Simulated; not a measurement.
**SiGe: Zr on a Si site**

Aim: put Zr on a Si site into a supercell of SiGe, relax it, and see where its spin, its levels and any extra charge sit.

Computed with an electronic-structure code (DFT PBE, scalar-relativistic, plane waves, PAW, unless a step's input says otherwise).

## Step 1: The system as given

The structure is hexagonal, space group P6_3mc (No. 186). Conventional cell: a = 3.904 Å, b = 3.904 Å, c = 6.451 Å, α = 90.00°, β = 90.00°, γ = 120.00°. Si (site symmetry 3m) is surrounded by 4 Ge at 2.40 to 2.41 Å. Ge (site symmetry 3m) has 4 Si at 2.40 to 2.41 Å as nearest neighbours.

As a file:

```cif
data_structure
_symmetry_space_group_name_H-M 'P6_3mc'
_symmetry_Int_Tables_number 186
_cell_length_a 3.9045
_cell_length_b 3.9045
_cell_length_c 6.4508
_cell_angle_alpha 90.000
_cell_angle_beta 90.000
_cell_angle_gamma 120.000
_cell_volume 85.17
loop_
_atom_site_label
_atom_site_type_symbol
_atom_site_symmetry_multiplicity
_atom_site_Wyckoff_symbol
_atom_site_fract_x
_atom_site_fract_y
_atom_site_fract_z
_atom_site_occupancy
Si1 Si 2 b 0.66667 0.33333 0.12539 1
Ge1 Ge 2 b 0.66667 0.33333 0.49961 1
```

The runs take a perfect supercell of 48 atoms; the defect goes to fractional position (0.604, 0.271, 0.000).

## Step 2: The perfect supercell

input.yaml reads:

```yaml
crystal:
  lattice:
    - [-5.856677, 3.381354, 6.450783]
    - [5.856677, -3.381354, 6.450783]
    - [5.856677, 10.144062, -6.450783]
  atoms:
    - { symbol: Si, position: [0.60397, 0.270637, 0.0] }
    - { symbol: Si, position: [0.10397, 0.770637, 0.0] }
    - { symbol: Si, position: [0.937303, 0.10397, 0.166667] }
    - { symbol: Si, position: [0.437303, 0.60397, 0.166667] }
    - { symbol: Si, position: [0.270637, 0.937304, 0.333333] }
    - { symbol: Si, position: [0.770637, 0.437304, 0.333333] }
    - { symbol: Si, position: [0.60397, 0.770637, 0.5] }
    - { symbol: Si, position: [0.10397, 0.270637, 0.5] }
    - { symbol: Si, position: [0.937303, 0.60397, 0.666667] }
    - { symbol: Si, position: [0.437303, 0.10397, 0.666667] }
    - { symbol: Si, position: [0.270637, 0.437304, 0.833333] }
    - { symbol: Si, position: [0.770637, 0.937304, 0.833333] }
    - { symbol: Si, position: [0.020637, 0.35397, 0.0] }
    - { symbol: Si, position: [0.520637, 0.85397, 0.0] }
    - { symbol: Si, position: [0.35397, 0.187303, 0.166667] }
    - { symbol: Si, position: [0.85397, 0.687303, 0.166667] }
    - { symbol: Si, position: [0.687304, 0.020637, 0.333333] }
    - { symbol: Si, position: [0.187304, 0.520637, 0.333333] }
    - { symbol: Si, position: [0.020637, 0.85397, 0.5] }
    - { symbol: Si, position: [0.520637, 0.35397, 0.5] }
    - { symbol: Si, position: [0.35397, 0.687303, 0.666667] }
    - { symbol: Si, position: [0.85397, 0.187303, 0.666667] }
    - { symbol: Si, position: [0.687304, 0.520637, 0.833333] }
    - { symbol: Si, position: [0.187304, 0.020637, 0.833333] }
    - { symbol: Ge, position: [0.416863, 0.083529, 0.0] }
    - { symbol: Ge, position: [0.916863, 0.583529, 0.0] }
    - { symbol: Ge, position: [0.750196, 0.916862, 0.166667] }
    - { symbol: Ge, position: [0.250196, 0.416862, 0.166667] }
    - { symbol: Ge, position: [0.08353, 0.750196, 0.333333] }
    - { symbol: Ge, position: [0.58353, 0.250196, 0.333333] }
    - { symbol: Ge, position: [0.416863, 0.583529, 0.5] }
    - { symbol: Ge, position: [0.916863, 0.083529, 0.5] }
    - { symbol: Ge, position: [0.750196, 0.416862, 0.666667] }
    - { symbol: Ge, position: [0.250196, 0.916862, 0.666667] }
    - { symbol: Ge, position: [0.08353, 0.250196, 0.833333] }
    - { symbol: Ge, position: [0.58353, 0.750196, 0.833333] }
    - { symbol: Ge, position: [0.833529, 0.166863, 0.0] }
    - { symbol: Ge, position: [0.333529, 0.666863, 0.0] }
    - { symbol: Ge, position: [0.166862, 0.000196, 0.166667] }
    - { symbol: Ge, position: [0.666862, 0.500196, 0.166667] }
    - { symbol: Ge, position: [0.500196, 0.83353, 0.333333] }
    - { symbol: Ge, position: [0.000196, 0.33353, 0.333333] }
    - { symbol: Ge, position: [0.833529, 0.666863, 0.5] }
    - { symbol: Ge, position: [0.333529, 0.166863, 0.5] }
    - { symbol: Ge, position: [0.166862, 0.500196, 0.666667] }
    - { symbol: Ge, position: [0.666862, 0.000196, 0.666667] }
    - { symbol: Ge, position: [0.500196, 0.33353, 0.833333] }
    - { symbol: Ge, position: [0.000196, 0.83353, 0.833333] }
basis:
  ecutwfc: 420
  fft_grid_basis: typed
kpoints:
  mp_grid: { grid: [2, 2, 2] }
hamiltonian:
  xc: pbe
  pseudopotentials: { kind: paw }
scf:
  occupations: { method: gaussian, width: 0.05 }
output:
  forces: true
  stress: false
  eigenvalues: true
  bader: false
  write_density: true
  volumetric_format: npy
```

The run is started by

```bash
> dft run input.yaml --threads 8 --pin off --max-ram 16384MiB --backend cpu --events-out ev --progress --plain --runs-dir out
```

Output, shortened:

```text
Warning: the atoms were moved onto the symmetric positions of the space group found under crystal.symmetry.tolerance 1.0e-5 (fractional; no operation is sought that the atoms, as they stand in a round, miss by more than twice it, and no atom is moved by as much as it), and the run uses [...]
Warning: RAYON_NUM_THREADS=8 ignored (pool sized by the plan → 8); use --threads N
[...]
Pseudopotentials: kind: paw
Pseudopotential: Si, paw, valence charge 4, recommended cutoff 420 eV (normal), Si.paw
Pseudopotential: Ge, paw, valence charge 14, recommended cutoff 420 eV (normal), Ge.paw
Functional definition: PBE
[...]
Crystal: 48 atoms, lattice volume = 1021.985 Å³
Basis set: ecut = 420 eV, 20009 PW (Γ), exchange–correlation on 128×128×180 points (8 copies of the dense FFT grid, shifted against one another)
[...]
SCF iter   1: F=—  HF=-118336.931006 eV  |F-HF|=—  |Δ(HF+E_count)|=         —  Δρ=1.09e-3  dr2=1.43e-2  ethr=1.77e-3  ⟨swp⟩=6.0  Hψ=5080  notcnv=0  defer=12
[...]
SCF iter   7: F=-118336.918298 eV  HF=-118336.918298 eV  |F-HF|=2.59e-8  |Δ(HF+E_count)|=   5.89e-8  Δρ=1.71e-6  dr2=2.75e-8  ethr=2.31e-11  ⟨swp⟩=9.8  Hψ=4974  notcnv=0
[...]
SCF converged after 7 iterations
Free energy (F): -118336.918298 eV
[...]
E sigma→0 (E₀):  -118336.918298 eV
Fermi energy:    7.924013 eV
[...]
--- Forces (eV/Å), atoms counted from 1 ---
  atom   1  Si    -0.00893278     0.00515734    -0.01912752
  atom   2  Si    -0.00893278     0.00515734    -0.01912752
  atom   3  Si    -0.00893278     0.00515734    -0.01912752
  atom   4  Si    -0.00893278     0.00515734    -0.01912752
  atom   5  Si    -0.00893278     0.00515734    -0.01912752
  atom   6  Si    -0.00893278     0.00515734    -0.01912752
  atom   7  Si    -0.00893278     0.00515734    -0.01912752
  atom   8  Si    -0.00893278     0.00515734    -0.01912752
[...]
--- Band table (eV; the first three rows and the last of 5) ---
[...]
```

Run time: 22 s. Hardware: 8 threads of Arm Neoverse N1, shared host; peak memory 6 GiB.

(Part 1 of 3 ends here.)
